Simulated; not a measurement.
# BiSe: the cost of one run

Method: DFT PBE, scalar-relativistic, plane waves, PAW.

1 further run of the same task is left out (set aside as unsound or not needed).

## Step 1: The system as given

The structure is cubic, space group Fm-3m (No. 225). The conventional cell has a = 6.160 Å, b = 6.160 Å, c = 6.160 Å, α = 90.00°, β = 90.00°, γ = 90.00°. Bi (site symmetry m-3m) has 6 Se at 3.08 Å as nearest neighbours. Se (site symmetry m-3m) has 6 Bi at 3.08 Å as nearest neighbours.

Structure file:

```cif
data_structure
_symmetry_space_group_name_H-M 'Fm-3m'
_symmetry_Int_Tables_number 225
_cell_length_a 6.1601
_cell_length_b 6.1601
_cell_length_c 6.1601
_cell_angle_alpha 90.000
_cell_angle_beta 90.000
_cell_angle_gamma 90.000
_cell_volume 233.76
loop_
_atom_site_label
_atom_site_type_symbol
_atom_site_symmetry_multiplicity
_atom_site_Wyckoff_symbol
_atom_site_fract_x
_atom_site_fract_y
_atom_site_fract_z
_atom_site_occupancy
Bi1 Bi 4 a 0.00000 0.00000 0.00000 1
Se1 Se 4 b 0.50000 0.00000 0.00000 1
```

It goes back to an entry of the Materials Project, which need not be the stable form.

It is the result of an earlier relaxation at this level (volume 29.22 Å³/atom; gap on the mesh: none (metal)).

## Step 2: What is varied

The energy is mapped over volume and the cell's shape.

The axes are (1) volume per atom: 5 values from 24.55 to 33.90 Å³; (2) c/a of the conventional cell: 5 values from 0.834 to 1.200.

Nothing else is relaxed (symmetry fixes all fractional coordinates). Energies count from the relaxed crystal. Points are written as (first, second).

## Step 3: Point (24.55 Å³, 1.200)

input.yaml

```yaml
crystal:
  lattice:
    - [0.0, 2.7351145916, 3.2810434641]
    - [2.7351145916, 0.0, 3.2810434641]
    - [2.7351145916, 2.7351145916, 0.0]
  atoms:
    - { symbol: Bi, position: [0.0, 0.0, 0.0] }
    - { symbol: Se, position: [0.5, 0.5, 0.5] }
basis:
  ecutwfc: 420
kpoints:
  mp_grid: { grid: [14, 14, 14] }
hamiltonian:
  xc: pbe
scf:
  occupations: { method: gaussian, width: 0.15 }
output:
  forces: true
  stress: true
  eigenvalues: true
```

Launch:

```bash
dft run input.yaml --threads 1 --pin off --max-ram 2048MiB --backend cpu --events-out ev --progress --plain --runs-dir out
```

What time and memory should one allow on 1 thread of Arm Neoverse N1, shared host?

About 23 s, with a peak of 0.5 GiB.
